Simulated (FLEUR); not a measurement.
# Ti3InN in FLEUR: convergence with k mesh

Crystal: Ti3InN.

```
In Ti N
1.0
     4.18788    0.00000    0.00000
     0.00000    4.18788    0.00000
     0.00000    0.00000    4.18788
In Ti N
1 3 1
Direct
  0.00000 0.00000 0.00000
  0.50000 0.00000 0.50000
  0.50000 0.50000 0.00000
  0.00000 0.50000 0.50000
  0.50000 0.50000 0.50000
```

The cell comes from a database or a generator and needn't be the stable form of this composition.

| Quantity | Value |
| --- | --- |
| Program | FLEUR MaX-R8.1 (later development tree) |
| Task | convergence study |
| Functional | PBEsol |
| Potentials or basis | all-electron |
| Basis | FLAPW |
| Kmax | 4.46 1/bohr |
| k mesh | 2 × 2 × 2 |
| Occupations | fermi-dirac, width 0.05 eV |
| Spin | no spin polarisation |

These are the settings of the first run; the series varies k mesh, with any setting tied to it.

Hardware: 1 thread of Intel(R) Xeon(R) 6975P-C (Granite Rapids) (shared host).

Task: The values tried are 2 × 2 × 2, 3 × 3 × 3, 4 × 4 × 4, 5 × 5 × 5, 6 × 6 × 6, 7 × 7 × 7, 9 × 9 × 9, 10 × 10 × 10, loosest first. From which on does the energy stay within 1 meV/atom of the tightest run that finished?

Result: From 6 × 6 × 6 on.

```
      k mesh  energy less the tightest run, at zero smearing (meV/atom)  SCF cycles  CPU time (s)  peak memory (GiB)
   2 × 2 × 2                                                     101.22          22            53               0.08
   3 × 3 × 3                                                     -16.82          19            39               0.09
   4 × 4 × 4                                                       2.39          19            82               0.08
   5 × 5 × 5                                                      -1.92          19            74               0.08
   6 × 6 × 6                                                       0.73          20           170               0.08
   7 × 7 × 7                                                      -0.30          20           130               0.09
   9 × 9 × 9                                                      -0.10          19           200                0.1
10 × 10 × 10                                                       0.00          19           420               0.09
```

Meshes of other sizes hit other points, so gaps and Fermi surfaces needn't settle smoothly. The tightest run that finished is the yardstick and may itself not be fully converged.
